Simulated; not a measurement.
# ZnCo3: magnetic states, part 2 of 2

Aim, for ZnCo3: sweep the held total moment.

DFT PBEsol, scalar-relativistic, plane waves, PAW.

## 7. Held total moment: 6 μB

Input file input.yaml:

```yaml
crystal:
  lattice:
    - [-1.785316, 1.785316, 3.583517]
    - [1.785316, -1.785316, 3.583517]
    - [1.785316, 1.785316, -3.583517]
  atoms:
    - { symbol: Zn, position: [0.0, 0.0, 0.0] }
    - { symbol: Co, position: [0.75, 0.25, 0.5] }
    - { symbol: Co, position: [0.25, 0.75, 0.5] }
    - { symbol: Co, position: [0.5, 0.5, 0.0] }
basis:
  ecutwfc: 420
kpoints:
  mp_grid: { grid: [16, 16, 16] }
hamiltonian:
  xc: pbesol
scf:
  occupations: { method: gaussian, width: 0.1 }
  lower_state_search: "off"
output:
  forces: true
  stress: true
  eigenvalues: true
magnetization:
  spin_polarized: true
  initial_magnetization: 6.0
  spin_locking: { lock_magnetization: hard }
```

The run is started by

```sh
dft run input.yaml --threads 1 --pin off --max-ram 2560MiB --backend cpu --events-out ev --progress --plain --runs-dir out
```

Log (excerpt; [...] marks lines left out):

```text
[...]
SCF converged after 16 iterations
Stability checked in part: among states of this total moment the steps that led to this state did not find it unstable. No probe was made; neither looks for a lower state of another moment (fixed_total_moment; see scf.lower_state_search)
Magnetization: 6.0000 μB (34.5000 up, 28.5000 down)
Absolute magnetization: 6.0932 μB (∫|ρ↑−ρ↓|, with the PAW one-centre terms)
Spin contamination: 0.0646 ħ² per cell (⟨S²⟩ above its minimum at these occupations)
Per-site moments (μB) at R_I (Å): [(0.03046260433461324, 1.041487466382695), (1.9563347155912822, 1.041487466382695), (1.9563347155912827, 1.041487466382695), (2.0283911844311002, 1.041487466382695)]
Free energy (F): -18559.242745 eV
[...]
E sigma→0 (E₀):  -18559.230772 eV
Entropy (-TS):   -0.023947 eV (-5.987 meV/atom)
Fermi energy:    17.292315 (↑ 17.850317, ↓ 16.734313) eV
[...]
--- Forces (eV/Å), atoms counted from 1 ---
  atom   1  Zn     0.00000000     0.00000000     0.00000000
  atom   2  Co     0.00000000     0.00000000     0.00000000
  atom   3  Co     0.00000000     0.00000000     0.00000000
  atom   4  Co     0.00000000     0.00000000     0.00000000
[...]
--- Stress (GPa, compression-positive) ---
       -1.612254      -0.000000       0.000000
       -0.000000      -1.612254      -0.000000
        0.000000      -0.000000      -1.694514
  P = ⅓ Tr σ = -1.6397 GPa (-16.397 kbar)
--- Band table (eV; the first three rows and the last of 698) ---
[...]
```

Run time: 37 s. Hardware: 1 thread of AMD EPYC 9R45 (Zen 5), shared host; peak memory 1.1 GiB.

Result: -4639.8077 eV/atom at zero smearing, pressure -1.64 GPa and no gap on the mesh. Site moments in spheres: Co +1.96 (×2), Co +2.03 μB; cell moment 6.00 μB.

## 8. Held total moment: 7.5 μB

input.yaml: that of step 7 with these lines changed.

```diff
@@ -25,3 +25,3 @@
   spin_polarized: true
-  initial_magnetization: 6.0
+  initial_magnetization: 7.5
   spin_locking: { lock_magnetization: hard }
```

The run is started by

```sh
dft run input.yaml --threads 1 --pin off --max-ram 2560MiB --backend cpu --events-out ev --progress --plain --runs-dir out
```

Log (excerpt; [...] marks lines left out):

```text
Warning: output.stress: scf.convergence.dr2_threshold = 1e-7 eV (the SCF's general default) is looser than the 4e-10 eV advised for a printed stress (1e-10 eV for each atom of the cell: 4). What an SCF threshold leaves in a stress goes as its square root, and in the free energy as the [...]
Warning: RAYON_NUM_THREADS=1 ignored (pool sized by the plan → 1); use --threads N
[...]
Pseudopotentials: kind: paw
Pseudopotential: Zn, paw, valence charge 12, recommended cutoff 420 eV (normal), Zn.paw
Pseudopotential: Co, paw, valence charge 17, recommended cutoff 420 eV (normal), Co.paw
Functional definition: PBEsol
[...]
Crystal: 4 atoms, lattice volume = 45.688 Å³
Basis set: ecut = 420 eV, 899 PW (Γ), exchange–correlation on 60×60×60 points (8 copies of the dense FFT grid, shifted against one another)
Bands: 43, of which v1, the nominal top of the filled ones, is band 32 counted from 1 (31 counted from 0)
Symmetry: 16 space group operations
Space group: I4/mmm (ITA 139), of the structure as read, at distance tolerance 3.6e-5 Å
[...]
Magnetization: 7.5000 μB (35.2500 up, 27.7500 down)
Absolute magnetization: 7.5000 μB (∫|ρ↑−ρ↓|)
Spin contamination: 0.0435 ħ² per cell (⟨S²⟩ above its minimum at these occupations)
Per-site moments (μB) at R_I (Å): [(0.13883948583072367, 1.041487466382695), (2.339128143290036, 1.041487466382695), (2.3391281432900355, 1.041487466382695), (2.347088175206918, 1.041487466382695)]
Free energy (F): -18557.864584 eV
[...]
E sigma→0 (E₀):  -18557.856901 eV
Entropy (-TS):   -0.015367 eV (-3.842 meV/atom)
Fermi energy:    17.764348 (↑ 19.084514, ↓ 16.444183) eV
[...]
--- Forces (eV/Å), atoms counted from 1 ---
  atom   1  Zn     0.00000000     0.00000000     0.00000000
  atom   2  Co     0.00000000     0.00000000     0.00000000
  atom   3  Co    -0.00000000     0.00000000     0.00000000
  atom   4  Co     0.00000000     0.00000000     0.00000000
[...]
--- Stress (GPa, compression-positive) ---
        6.570710       0.000000       0.000000
        0.000000       6.570710       0.000000
        0.000000      -0.000000       6.847038
  P = ⅓ Tr σ = 6.6628 GPa (66.628 kbar)
--- Band table (eV; the first three rows and the last of 698) ---
[...]
```

Run time: 35 s. Hardware: 1 thread of AMD EPYC 9R45 (Zen 5), shared host; peak memory 1.2 GiB.

Result: -4639.4642 eV/atom at zero smearing, pressure 6.66 GPa and no gap on the mesh. Site moments in spheres: Zn +0.14, Co +2.34 (×2), Co +2.35 μB; cell moment 7.50 μB.

## 9. Held total moment: 9 μB

input.yaml: that of step 8 with these lines changed.

```diff
@@ -25,3 +25,3 @@
   spin_polarized: true
-  initial_magnetization: 7.5
+  initial_magnetization: 9.0
   spin_locking: { lock_magnetization: hard }
```

The run is started by

```sh
dft run input.yaml --threads 1 --pin off --max-ram 2560MiB --backend cpu --events-out ev --progress --plain --runs-dir out
```

Log (excerpt; [...] marks lines left out):

```text
Warning: output.stress: scf.convergence.dr2_threshold = 1e-7 eV (the SCF's general default) is looser than the 4e-10 eV advised for a printed stress (1e-10 eV for each atom of the cell: 4). What an SCF threshold leaves in a stress goes as its square root, and in the free energy as the [...]
Warning: RAYON_NUM_THREADS=1 ignored (pool sized by the plan → 1); use --threads N
[...]
Pseudopotentials: kind: paw
Pseudopotential: Zn, paw, valence charge 12, recommended cutoff 420 eV (normal), Zn.paw
Pseudopotential: Co, paw, valence charge 17, recommended cutoff 420 eV (normal), Co.paw
Functional definition: PBEsol
[...]
Crystal: 4 atoms, lattice volume = 45.688 Å³
Basis set: ecut = 420 eV, 899 PW (Γ), exchange–correlation on 60×60×60 points (8 copies of the dense FFT grid, shifted against one another)
Bands: 44, of which v1, the nominal top of the filled ones, is band 32 counted from 1 (31 counted from 0)
Symmetry: 16 space group operations
Space group: I4/mmm (ITA 139), of the structure as read, at distance tolerance 3.6e-5 Å
[...]
Magnetization: 9.0000 μB (36.0000 up, 27.0000 down)
Absolute magnetization: 9.0000 μB (∫|ρ↑−ρ↓|, with the PAW one-centre terms)
Spin contamination: 0.0288 ħ² per cell (⟨S²⟩ above its minimum at these occupations)
Per-site moments (μB) at R_I (Å): [(0.2861517032309166, 1.041487466382695), (2.6767985629198594, 1.041487466382695), (2.67679856291986, 1.041487466382695), (2.6542445951488305, 1.041487466382695)]
Free energy (F): -18554.983903 eV
[...]
E sigma→0 (E₀):  -18554.975367 eV
Entropy (-TS):   -0.017073 eV (-4.268 meV/atom)
Fermi energy:    18.418535 (↑ 20.880446, ↓ 15.956624) eV
[...]
--- Forces (eV/Å), atoms counted from 1 ---
  atom   1  Zn     0.00000000     0.00000000     0.00000000
  atom   2  Co     0.00000000     0.00000000     0.00000000
  atom   3  Co     0.00000000    -0.00000000     0.00000000
  atom   4  Co     0.00000000    -0.00000000     0.00000000
[...]
--- Stress (GPa, compression-positive) ---
       19.492808      -0.000000       0.000000
       -0.000000      19.492808       0.000000
       -0.000000       0.000000      18.415552
  P = ⅓ Tr σ = 19.1337 GPa (191.337 kbar)
--- Band table (eV; the first three rows and the last of 698) ---
[...]
```

Run time: 35 s. Hardware: 1 thread of AMD EPYC 9R45 (Zen 5), shared host; peak memory 1.2 GiB.

Result: -4638.7438 eV/atom at zero smearing, pressure 19.13 GPa and no gap on the mesh. Site moments in spheres: Zn +0.29, Co +2.68 (×2), Co +2.65 μB; cell moment 9.00 μB.

## 10. Held total moment: 10.5 μB

input.yaml: that of step 9 with these lines changed.

```diff
@@ -25,3 +25,3 @@
   spin_polarized: true
-  initial_magnetization: 9.0
+  initial_magnetization: 10.5
   spin_locking: { lock_magnetization: hard }
```

The run is started by

```sh
dft run input.yaml --threads 1 --pin off --max-ram 2560MiB --backend cpu --events-out ev --progress --plain --runs-dir out
```

Log (excerpt; [...] marks lines left out):

```text
Warning: output.stress: scf.convergence.dr2_threshold = 1e-7 eV (the SCF's general default) is looser than the 4e-10 eV advised for a printed stress (1e-10 eV for each atom of the cell: 4). What an SCF threshold leaves in a stress goes as its square root, and in the free energy as the [...]
Warning: RAYON_NUM_THREADS=1 ignored (pool sized by the plan → 1); use --threads N
[...]
Pseudopotentials: kind: paw
Pseudopotential: Zn, paw, valence charge 12, recommended cutoff 420 eV (normal), Zn.paw
Pseudopotential: Co, paw, valence charge 17, recommended cutoff 420 eV (normal), Co.paw
Functional definition: PBEsol
[...]
Crystal: 4 atoms, lattice volume = 45.688 Å³
Basis set: ecut = 420 eV, 899 PW (Γ), exchange–correlation on 60×60×60 points (8 copies of the dense FFT grid, shifted against one another)
Bands: 45, of which v1, the nominal top of the filled ones, is band 32 counted from 1 (31 counted from 0)
Symmetry: 16 space group operations
Space group: I4/mmm (ITA 139), of the structure as read, at distance tolerance 3.6e-5 Å
[...]
Magnetization: 10.5000 μB (36.7500 up, 26.2500 down)
Absolute magnetization: 10.5000 μB (∫|ρ↑−ρ↓|, with the PAW one-centre terms)
Spin contamination: 0.0204 ħ² per cell (⟨S²⟩ above its minimum at these occupations)
Per-site moments (μB) at R_I (Å): [(0.4456699677369652, 1.041487466382695), (2.9987655580764283, 1.041487466382695), (2.9987655580764283, 1.041487466382695), (2.968696411531557, 1.041487466382695)]
Free energy (F): -18550.690752 eV
[...]
E sigma→0 (E₀):  -18550.680394 eV
Entropy (-TS):   -0.020715 eV (-5.179 meV/atom)
Fermi energy:    18.831724 (↑ 22.052380, ↓ 15.611069) eV
[...]
--- Forces (eV/Å), atoms counted from 1 ---
  atom   1  Zn     0.00000000     0.00000000     0.00000000
  atom   2  Co    -0.00000000     0.00000000     0.00000000
  atom   3  Co     0.00000000     0.00000000     0.00000000
  atom   4  Co     0.00000000     0.00000000    -0.00000000
[...]
--- Stress (GPa, compression-positive) ---
       37.890330       0.000000       0.000000
       -0.000000      37.890330      -0.000000
       -0.000000       0.000000      35.913709
  P = ⅓ Tr σ = 37.2315 GPa (372.315 kbar)
--- Band table (eV; the first three rows and the last of 698) ---
[...]
```

It took 39 s on 1 thread of AMD EPYC 9R45 (Zen 5), shared host; peak memory 1.2 GiB.

Read-out: -4637.6701 eV/atom at zero smearing, pressure 37.23 GPa and no gap on the mesh. Site moments in spheres: Zn +0.45, Co +3.00 (×2), Co +2.97 μB; cell moment 10.50 μB.

## 11. Held total moment: 12 μB

input.yaml: that of step 10 with these lines changed.

```diff
@@ -25,3 +25,3 @@
   spin_polarized: true
-  initial_magnetization: 10.5
+  initial_magnetization: 12.0
   spin_locking: { lock_magnetization: hard }
```

The run is started by

```sh
dft run input.yaml --threads 1 --pin off --max-ram 2560MiB --backend cpu --events-out ev --progress --plain --runs-dir out
```

Log (excerpt; [...] marks lines left out):

```text
[...]
SCF converged after 16 iterations
Stability checked in part: among states of this total moment the steps that led to this state did not find it unstable. No probe was made; neither looks for a lower state of another moment (fixed_total_moment; see scf.lower_state_search)
an eigenvalue changed by more than its tolerance at an iteration that met the thresholds in force, so the SCF went on 1 time: the last check found none over its tolerance
Magnetization: 12.0000 μB (37.5000 up, 25.5000 down)
Absolute magnetization: 12.0000 μB (∫|ρ↑−ρ↓|, with the PAW one-centre terms)
Spin contamination: 0.0143 ħ² per cell (⟨S²⟩ above its minimum at these occupations)
Per-site moments (μB) at R_I (Å): [(0.5968978031357419, 1.041487466382695), (3.302575131613718, 1.041487466382695), (3.3025751316137177, 1.041487466382695), (3.2790535869027337, 1.041487466382695)]
Free energy (F): -18545.218017 eV
[...]
E sigma→0 (E₀):  -18545.206850 eV
Entropy (-TS):   -0.022334 eV (-5.584 meV/atom)
Fermi energy:    19.340454 (↑ 23.419292, ↓ 15.261616) eV
[...]
--- Forces (eV/Å), atoms counted from 1 ---
  atom   1  Zn     0.00000000     0.00000000     0.00000000
  atom   2  Co     0.00000000    -0.00000000     0.00000000
  atom   3  Co     0.00000000    -0.00000000     0.00000000
  atom   4  Co     0.00000000     0.00000000     0.00000000
[...]
--- Stress (GPa, compression-positive) ---
       56.922627       0.000000       0.000000
        0.000000      56.922627       0.000000
        0.000000      -0.000000      56.236029
  P = ⅓ Tr σ = 56.6938 GPa (566.938 kbar)
--- Band table (eV; the first three rows and the last of 698) ---
[...]
```

It took 45 s on 1 thread of AMD EPYC 9R45 (Zen 5), shared host; peak memory 1.2 GiB.

Result: -4636.3017 eV/atom at zero smearing, pressure 56.69 GPa and no gap on the mesh. Site moments in spheres: Zn +0.60, Co +3.30 (×2), Co +3.28 μB; cell moment 12.00 μB.

## 12. Summary: the held total moment

The total moment of the cell is held at each value, at fixed atoms.

```tsv
held moment (μB/cell)	energy above the lowest (meV/atom)	pressure (GPa)
0.00	101	-15.5
1.50	94.3	-14.3
3.00	52.9	-11.8
4.50	0.00	-7.8
6.00	98.9	-1.6
7.50	442	6.7
9.00	1163	19.1
10.50	2237	37.2
12.00	3605	56.7
```

## 13. Results

The summary covers parts 1 to 2.

```
                    quantity         value
held moment of lowest energy  4.50 μB/cell
```

In words: The energy is lowest at 4.50 μB per cell on this grid, 101 meV/atom under the state without net moment. The pressure climbs by 72.2 GPa from the first to the last point: a larger moment wants a larger cell.
